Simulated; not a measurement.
# SnO2 (P4_2/mnm): Ga in place of Sn, part 2 of 3

What happens around Ga in place of Sn in SnO2 (P4_2/mnm)? The defect sits in a supercell of 24 host atoms, whose cell is held, in several charge states.

DFT PBEsol, scalar-relativistic, plane waves, PAW. The steps go on from the part before.

**4. The log goes on: Ga_Sn, charge +0, atoms relaxed at the host's cell**

Output, continued:

```text
  k-point 0 ↑: bands = ["-12.3674", "-12.1803", "-12.0661", "-11.9524", "-11.9234", "-11.9051", "-11.8693", "-11.8678", "-11.8564", "-11.8128", "-11.6963", "-11.6625", "-11.5868", "-11.4494", "-11.4302", "-11.4050", "-11.3428", "-11.3413", "-11.3316", "-11.3277", "-11.3195", "-11.3070", "-11.2888", "-11.2786", "-11.2642", "-11.2629", "-11.2615", "-11.2579", "-11.2552", "-11.2521", "-11.2394", "-11.2353", "-11.2307", "-11.2090", "-11.2071", "-10.1317", "-8.8076", "-8.5353", "-8.4793", "-8.4423", "-8.4089", "-8.2698", "-8.2427", "-8.1942", "-8.0606", "-7.8255", "-7.6819", "-7.5968", "-7.1955", "-6.9553", "-6.8641", "-4.0409", "-4.0175", "-4.0038", "-3.9322", "-3.8526", "0.5682", "1.4244", "1.4618", "1.7367", "1.7620", "1.8292", "2.3650", "4.3639", "4.5116", "4.5776", "4.6601", "4.7206", "4.7825", "4.7870", "4.8027", "4.8681", "4.9487", "4.9820", "5.3469", "5.4575", "5.4899", "5.5117", "5.6045", "5.9351", "6.0223", "6.0489", "6.0686", "6.0960", "6.1178", "6.7020", "6.7402", "6.8861", "7.0057", "7.2882", "7.2914", "7.3674", "7.4209", "7.6106", "7.6888", "7.7117", "7.7498", "7.7792", "7.7804", "7.7945", "7.8137", "7.8559", "7.9471", "8.5768", "9.5928", "13.3007", "13.3527", "13.3548", "13.6733", "14.3016", "14.3713", "14.7390", "14.7407", "15.1768", "16.9402", "16.9827", "17.2260", "17.2719", "17.9144", "18.2162", "18.7574", "18.7599", "18.7881", "18.7944", "18.8061", "19.0125", "19.0214", "19.1392", "19.1758"]
  k-point 1 ↑: bands = ["-12.2771", "-12.1555", "-12.1280", "-12.0714", "-12.0684", "-12.0198", "-11.9136", "-11.8062", "-11.7381", "-11.6600", "-11.6498", "-11.5856", "-11.5293", "-11.4967", "-11.4395", "-11.4232", "-11.3886", "-11.3408", "-11.3281", "-11.3201", "-11.3033", "-11.2933", "-11.2930", "-11.2826", "-11.2691", "-11.2674", "-11.2631", "-11.2502", "-11.2497", "-11.2441", "-11.2352", "-11.2330", "-11.2308", "-11.2238", "-11.2133", "-9.9721", "-9.4251", "-8.7145", "-8.4557", "-8.4207", "-8.3681", "-8.2813", "-8.2296", "-8.0086", "-7.9622", "-7.5953", "-7.5745", "-7.3465", "-7.2168", "-7.0934", "-7.0065", "-4.0399", "-4.0178", "-4.0038", "-3.9312", "-3.8524", "0.5283", "0.6670", "0.8502", "1.1257", "2.8408", "2.9598", "3.2586", "3.7735", "3.9004", "4.4136", "4.5653", "4.7149", "4.8400", "4.8852", "4.9398", "4.9704", "5.1232", "5.1246", "5.5870", "5.6714", "5.6744", "5.6922", "5.7021", "5.8672", "6.0265", "6.0729", "6.1954", "6.2043", "6.2624", "6.2921", "6.3736", "6.4203", "6.4852", "6.5706", "7.4048", "7.5203", "7.5623", "7.6005", "7.6244", "7.6654", "7.6935", "7.7156", "7.7428", "7.7983", "7.8627", "7.8649", "7.9279", "8.3635", "11.0837", "12.9686", "13.1155", "13.1302", "13.1963", "13.6722", "14.8977", "15.5633", "15.6410", "15.7885", "16.0351", "16.2266", "17.1904", "17.2307", "17.4126", "17.5510", "17.8087", "17.8235", "19.0892", "19.0968", "19.2286", "19.3935", "19.4348", "19.4635", "19.5898"]
  k-point 2 ↑: bands = ["-12.2901", "-12.2224", "-12.1469", "-12.0880", "-12.0279", "-12.0011", "-11.8838", "-11.8568", "-11.7241", "-11.6651", "-11.5909", "-11.5465", "-11.4943", "-11.4782", "-11.4429", "-11.4026", "-11.3847", "-11.3432", "-11.3268", "-11.3216", "-11.3120", "-11.2895", "-11.2844", "-11.2838", "-11.2704", "-11.2619", "-11.2614", "-11.2583", "-11.2473", "-11.2397", "-11.2354", "-11.2352", "-11.2310", "-11.2245", "-11.2149", "-9.9121", "-9.2151", "-8.9705", "-8.8380", "-8.6438", "-8.3433", "-8.3149", "-8.2572", "-8.1497", "-8.0803", "-7.4836", "-7.3963", "-7.2301", "-7.0496", "-6.9760", "-6.8552", "-4.0428", "-4.0175", "-4.0036", "-3.9410", "-3.8411", "0.9100", "1.0556", "1.4147", "1.6980", "1.9888", "2.2836", "2.7422", "3.6180", "3.9130", "4.2161", "4.2612", "4.3398", "4.3889", "4.5679", "4.6407", "4.6567", "4.9761", "5.0096", "5.3751", "5.5760", "5.5910", "5.6602", "5.7846", "5.7979", "5.9622", "6.0230", "6.0637", "6.8488", "6.8506", "6.9536", "6.9911", "7.0323", "7.1086", "7.2367", "7.2698", "7.3443", "7.4137", "7.4697", "7.4744", "7.5650", "7.5690", "7.5769", "7.7605", "7.8086", "7.8438", "7.9412", "8.0660", "8.3354", "11.0672", "12.8475", "13.4753", "13.7233", "13.8941", "13.9711", "14.4746", "14.9986", "15.3540", "15.3651", "16.4405", "16.5388", "16.7850", "17.0220", "17.6732", "17.9587", "18.0688", "18.4040", "18.5394", "18.6196", "19.0607", "19.1694", "19.2684", "19.5410", "19.5845"]
  k-point 7 ↓: bands = ["-12.3256", "-12.2363", "-12.2191", "-12.0889", "-12.0452", "-11.9703", "-11.8940", "-11.7790", "-11.6295", "-11.6242", "-11.5821", "-11.5661", "-11.4703", "-11.4487", "-11.4318", "-11.4247", "-11.3509", "-11.3453", "-11.3341", "-11.3283", "-11.3182", "-11.3140", "-11.2808", "-11.2707", "-11.2681", "-11.2638", "-11.2628", "-11.2565", "-11.2490", "-11.2476", "-11.2400", "-11.2389", "-11.2357", "-11.2093", "-11.1986", "-9.7880", "-9.0335", "-8.9882", "-8.9319", "-8.8924", "-8.8018", "-8.6653", "-8.5120", "-7.8337", "-7.5100", "-7.4670", "-7.2305", "-7.1039", "-6.9896", "-6.9770", "-6.8480", "-4.0419", "-4.0188", "-4.0041", "-3.8518", "-3.8389", "1.2743", "1.6313", "1.6379", "1.9515", "1.9806", "2.0237", "2.5359", "3.1891", "3.4451", "3.4761", "3.9403", "3.9944", "4.0959", "4.0996", "4.4978", "4.6274", "5.1343", "5.1617", "5.2532", "5.3054", "5.3352", "5.4781", "6.0908", "6.1358", "6.4408", "6.8186", "6.9001", "6.9353", "6.9990", "7.0292", "7.0458", "7.1005", "7.2191", "7.2425", "7.2803", "7.3096", "7.3999", "7.4155", "7.4439", "7.5325", "7.6434", "7.7014", "7.8229", "7.8659", "7.8864", "7.9390", "7.9941", "8.2160", "11.5439", "13.5681", "13.6059", "13.6301", "13.6676", "14.0945", "14.5389", "15.1040", "15.2007", "15.4084", "16.7158", "16.8477", "16.9079", "17.1014", "17.1376", "17.4622", "17.9079", "17.9258", "17.9901", "18.2570", "19.1853", "19.2003", "19.5634", "19.7496", "19.8183"]
--- Relaxed structure (4 steps of the walk, 4 accepted, 0 SCFs on fresh bases) ---
  F+E_penalty+E_count = -54363.94510403 eV   max|allowed force component| = 3.096e-3 eV/Å
  atoms:
    - { symbol: Ga, position: [0.6250000000000001, 0.125, 0.25] }
    - { symbol: Sn, position: [0.8706724317017651, 0.370672431701765, 0.74134486340353] }
    - { symbol: Sn, position: [0.125, 0.6250000000000001, 0.25] }
    - { symbol: Sn, position: [0.37932756829823505, 0.8793275682982351, 0.7586551365964701] }
    - { symbol: Sn, position: [0.5004715584322045, 0.5004715584322045, 0.0009431168644087919] }
    - { symbol: Sn, position: [0.7495284415677957, 0.7495284415677957, 0.49905688313559127] }
    - { symbol: Sn, position: [0.001864995726115913, 0.001864995726115913, 0.003729991452231826] }
    - { symbol: Sn, position: [0.2481350042738841, 0.2481350042738841, 0.4962700085477682] }
    - { symbol: O, position: [0.9253240909907212, 0.125, 0.25] }
    - { symbol: O, position: [0.1813182717924197, 0.37451787877975623, 0.7490357575595125] }
    - { symbol: O, position: [0.4300499414833596, 0.6250000000000001, 0.25] }
    - { symbol: O, position: [0.6822825142329074, 0.8754821212202439, 0.7509642424404877] }
    - { symbol: O, position: [0.3246759090092789, 0.125, 0.25] }
    - { symbol: O, position: [0.5677174857670927, 0.3745178787797562, 0.7490357575595125] }
    - { symbol: O, position: [0.8199500585166406, 0.625, 0.25] }
    - { symbol: O, position: [0.06868172820758034, 0.8754821212202439, 0.7509642424404877] }
    - { symbol: O, position: [0.5047824162773314, 0.19654170049648254, 0.009564832554662762] }
    - { symbol: O, position: [0.7452175837226687, 0.4369768679418198, 0.4904351674453372] }
    - { symbol: O, position: [-0.001195354845971837, 0.6915624460429742, -0.002390709691943674] }
    - { symbol: O, position: [0.25119535484597183, 0.9439531557349181, 0.5023907096919437] }
    - { symbol: O, position: [0.5047824162773314, 0.8130231320581803, 0.009564832554662762] }
    - { symbol: O, position: [0.7452175837226687, 0.053458299503517465, 0.4904351674453372] }
    - { symbol: O, position: [-0.0011953548459718369, 0.30604684426508233, -0.0023907096919436738] }
    - { symbol: O, position: [0.25119535484597183, 0.558437553957026, 0.5023907096919437] }
--- Löwdin populations: 24 sites ---
  site symbol       q [e]    m [muB]
     0     Ga     12.0580    -0.0032
     1     Sn     12.3026    -0.0011
     2     Sn     12.2972    -0.0004
     3     Sn     12.3026    -0.0011
     4     Sn     12.2985    -0.0012
     5     Sn     12.2985    -0.0012
     6     Sn     12.3059    -0.0018
     7     Sn     12.3059    -0.0018
     8      O      6.6898     0.0385
     9      O      6.7641     0.0012
    10      O      6.7574     0.0059
    11      O      6.7641     0.0012
    12      O      6.6898     0.0385
    13      O      6.7641     0.0012
    14      O      6.7574     0.0059
    15      O      6.7641     0.0012
    16      O      6.7027     0.0239
    17      O      6.7027     0.0239
    18      O      6.7660     0.0022
    19      O      6.7660     0.0022
    20      O      6.7027     0.0239
    21      O      6.7027     0.0239
    22      O      6.7660     0.0022
    23      O      6.7660     0.0022
  spilling = 0.004856 (of n_electrons = 207.000000)
```

Wall time 32 s (8 threads of Arm Neoverse V2, shared host); peak memory 1.7 GiB.

The steps of the relaxation:

| step | energy from step 1 (eV/cell) | largest force component (eV/Å) |
| --- | --- | --- |
| 1 | 0.0000 | 0.7099 |
| 2 | -0.1451 | 0.1790 |
| 3 | -0.1605 | 0.0479 |
| 4 | -0.1623 | 0.0031 |

Step 1 is the start.

The largest move, 0.06 Å, is shared by several atoms, O17 among them.

Result: free energy -54363.945 eV, no gap on the mesh, cell moment 0.19 μB.

Density in a lattice plane of the grid's cell (edges 6.74 and 6.74 Å, at 0.250 of the third edge), which holds Ga and Sn and O.

Ten even steps from '0' (0.03 e/Å³) to '9' (33.29 e/Å³):
```
000000000000000000000000
000000000000000000000000
000000000000000000000000
000000000000000000000000
000000000000000000000000
001110000000000000000000
012421000111000000011100
012421000111000000011100
001110000000000000000000
000000000000000000000000
000000000000000000000000
000000000000000000000000
000000000000000000000000
000000000000000000000000
000000000000000000000000
000000000000000100000000
000000011100004940000121
000000011100004940000111
000000000000000100000000
000000000000000000000000
```
Columns run along the first of these edges and rows up along the second, over one cell in 24 and 20 even steps from the bottom left corner. Atoms in the plane (fractional): Ga at (0.62, 0.12), Sn at (0.12, 0.62), O at (0.93, 0.13), O at (0.43, 0.62), O at (0.32, 0.12), O at (0.82, 0.62).

ELF in the same plane.

Ten even steps from ' ' (0.00) to '@' (0.83):
```
::          ::--==--..      ......      ..--==--
                                                
                                                
  ..........    ..--====::          ::====--..  
..::::::::::..::++%%@@%%##--..  ..--##%%@@%%++::
::::..  ..::::--%%@@@@@@@@**::  ::**@@@@@@@@%%==
::..      ..::==@@%%++**@@##--..--%%%%**++%%@@==
::..      ..::==@@%%++**@@##--..--%%%%****%%@@==
::::..  ..::::--%%@@@@@@@@**::  ::**@@@@@@@@%%==
..::::::::::..::++%%@@@@##--..  ..--##@@@@%%++::
  ..........    ..--==--::          ::====--..  
                                                
                                                
::          ::====--..      ......      ..--==--
##--..  ..--**%%@@%%++::..............::++%%@@%%
@@**::..::**@@@@@@@@@@==......  ......==@@@@@@@@
@@##--..--##@@**++%%@@++::..      ..::**@@%%++**
@@##--..--##%%**++%%@@++::..      ..::**@@%%++##
@@**::..::**@@@@@@@@@@==......  ......==%%@@@@@@
##--..  ..--##%%@@%%**::......::......::++%%@@%%
```
Columns run along the first of these edges and rows up along the second, over one cell in 24 and 20 even steps from the bottom left corner. Atoms in the plane (fractional): Ga at (0.62, 0.12), Sn at (0.12, 0.62), O at (0.93, 0.13), O at (0.43, 0.62), O at (0.32, 0.12), O at (0.82, 0.62).

Both are smooth fields of the valence electrons: close to the nuclei they are not physical.

Spin density (up less down) in a lattice plane of the grid's cell (edges 6.74 and 6.74 Å, at 0.250 of the third edge), which holds Ga and Sn and O.

Values in e/Å³, 12 rows by 12 columns:
```
0.00 0.00 0.00 0.00 0.00 0.00 0.00 0.00 0.00 0.00 0.00 0.00
0.00 0.00 0.00 0.00 0.00 0.00 0.00 0.00 0.00 0.00 0.00 0.00
0.00 0.00 0.00 0.00 0.00 0.00 0.00 0.00 0.00 0.00 0.00 0.00
0.00 0.00 0.00 0.00 0.00 0.01 0.00 0.00 0.00 0.00 0.01 0.00
0.00 0.00 0.00 0.00 0.00 0.01 0.00 0.00 0.00 0.00 0.01 0.00
0.00 0.00 0.00 0.00 0.00 0.00 0.00 0.00 0.00 0.00 0.00 0.00
0.00 0.00 0.00 0.00 0.00 0.00 0.00 0.00 0.00 0.00 0.00 0.00
0.00 0.00 0.00 0.00 0.00 0.00 0.00 0.00 0.00 0.00 0.00 0.00
0.00 0.00 0.00 0.00 0.01 0.00 0.00 0.00 0.00 0.00 0.00 0.01
0.01 0.00 0.00 0.01 0.07 0.00 0.00 0.00 0.00 0.00 0.00 0.07
0.01 0.00 0.00 0.01 0.08 0.00 0.00 0.00 0.00 0.00 0.00 0.08
0.00 0.00 0.00 0.00 0.01 0.00 0.00 0.00 0.00 0.00 0.00 0.01
```
Columns run along the first of these edges and rows up along the second, over one cell in 12 and 12 even steps from the bottom left corner. Atoms in the plane (fractional): Ga at (0.62, 0.12), Sn at (0.12, 0.62), O at (0.93, 0.13), O at (0.43, 0.62), O at (0.32, 0.12), O at (0.82, 0.62).

The highest ELF values outside the cores: 0.86 beside O, off the lines to its neighbours, 0.6 Å from O; 0.85 on the O–Ga line, 0.7 Å from O; 0.84 in the shell around O, 0.6 Å from O.

**5. Charge -1, atoms relaxed**

Input file input.yaml:

```yaml
crystal:
  lattice:
    - [-4.7684401124, 4.7684401124, 0.0]
    - [-4.7684401124, -4.7684401124, 0.0]
    - [4.7684401124, 0.0, 6.4247916922]
  atoms:
    - { symbol: Ga, position: [0.625, 0.125, 0.25] }
    - { symbol: Sn, position: [0.8706724317, 0.3706724317, 0.7413448634] }
    - { symbol: Sn, position: [0.125, 0.625, 0.25] }
    - { symbol: Sn, position: [0.3793275683, 0.8793275683, 0.7586551366] }
    - { symbol: Sn, position: [0.5004715584, 0.5004715584, 0.0009431169] }
    - { symbol: Sn, position: [0.7495284416, 0.7495284416, 0.4990568831] }
    - { symbol: Sn, position: [0.0018649957, 0.0018649957, 0.0037299915] }
    - { symbol: Sn, position: [0.2481350043, 0.2481350043, 0.4962700085] }
    - { symbol: O, position: [0.925324091, 0.125, 0.25] }
    - { symbol: O, position: [0.1813182718, 0.3745178788, 0.7490357576] }
    - { symbol: O, position: [0.4300499415, 0.625, 0.25] }
    - { symbol: O, position: [0.6822825142, 0.8754821212, 0.7509642424] }
    - { symbol: O, position: [0.324675909, 0.125, 0.25] }
    - { symbol: O, position: [0.5677174858, 0.3745178788, 0.7490357576] }
    - { symbol: O, position: [0.8199500585, 0.625, 0.25] }
    - { symbol: O, position: [0.0686817282, 0.8754821212, 0.7509642424] }
    - { symbol: O, position: [0.5047824163, 0.1965417005, 0.0095648326] }
    - { symbol: O, position: [0.7452175837, 0.4369768679, 0.4904351674] }
    - { symbol: O, position: [-0.0011953548, 0.691562446, -0.0023907097] }
    - { symbol: O, position: [0.2511953548, 0.9439531557, 0.5023907097] }
    - { symbol: O, position: [0.5047824163, 0.8130231321, 0.0095648326] }
    - { symbol: O, position: [0.7452175837, 0.0534582995, 0.4904351674] }
    - { symbol: O, position: [-0.0011953548, 0.3060468443, -0.0023907097] }
    - { symbol: O, position: [0.2511953548, 0.558437554, 0.5023907097] }
  host:
    lattice:
      - [4.7684401124, 0.0, 0.0]
      - [0.0, 4.7684401124, 0.0]
      - [0.0, 0.0, 3.2123958461]
    atoms:
      - { symbol: Sn, position: [0.5, 0.5, 0.5] }
      - { symbol: Sn, position: [0.0, 0.0, 0.0] }
      - { symbol: O, position: [0.1937455547, 0.8062544453, 0.5] }
      - { symbol: O, position: [0.8062544453, 0.1937455547, 0.5] }
      - { symbol: O, position: [0.3062544453, 0.3062544453, 0.0] }
      - { symbol: O, position: [0.6937455547, 0.6937455547, 0.0] }
total_charge: -1
basis:
  ecutwfc: 420
  xc_grid: 2
kpoints:
  mp_grid: { grid: [3, 3, 3], shift: [0.0, 0.0, 0.0] }
hamiltonian:
  xc: pbesol
scf:
  occupations: { method: gaussian, width: 0.02 }
output:
  forces: true
  stress: false
  eigenvalues: true
  charged_corrections:
    defect_position: [0.625, 0.125, 0.25]
    epsilon: [[13.4816, 0.0, 0.0], [0.0, 13.4816, 0.0], [0.0, 0.0, 10.4263]]
  write_density: true
  write_potential: true
  elf: true
  volumetric_format: npy
relax:
  adjacent_minimum: "off"
  f_tol: 0.03
  max_steps: 40
```

Run with:

```bash
dft run input.yaml --threads 8 --pin off --max-ram 16384MiB --backend cpu --events-out ev --progress --plain --runs-dir out
```

Log, cut to the lines that bear on the results:

```text
Warning: RAYON_NUM_THREADS=8 ignored (pool sized by the plan → 8); use --threads N
[...]
Pseudopotentials: kind: paw
Pseudopotential: Ga, paw, valence charge 13, recommended cutoff 420 eV (normal), Ga.paw
Pseudopotential: Sn, paw, valence charge 14, recommended cutoff 420 eV (normal), Sn.paw
Pseudopotential: O, paw, valence charge 6, recommended cutoff 420 eV (normal), O.paw
Functional definition: PBEsol
[...]
Crystal: 24 atoms, lattice volume = 292.174 Å³
[...]
  atom   5  Sn    -0.00000000     0.00000000    -0.01235886
  atom   6  Sn    -0.00000000     0.00000000     0.01235886
  atom   7  Sn    -0.00000000     0.00000000     0.01025584
  atom   8  Sn     0.00000000     0.00000000    -0.01025584
[...]
--- Charged-cell corrections in eV (Makov–Payne, q = -1.000 e, ε = [13.482, 13.482, 10.426]) ---
  F (periodic)     = -54355.508672  (uncorrected; the corrections below are reported, never added to it)
[...]
  F Makov-Payne    = -54355.258846  (F + E_corr1; no measured alignment; for a localised charge, not one spread in a band: unchecked)
```

(Continued in part 3 of 3.)
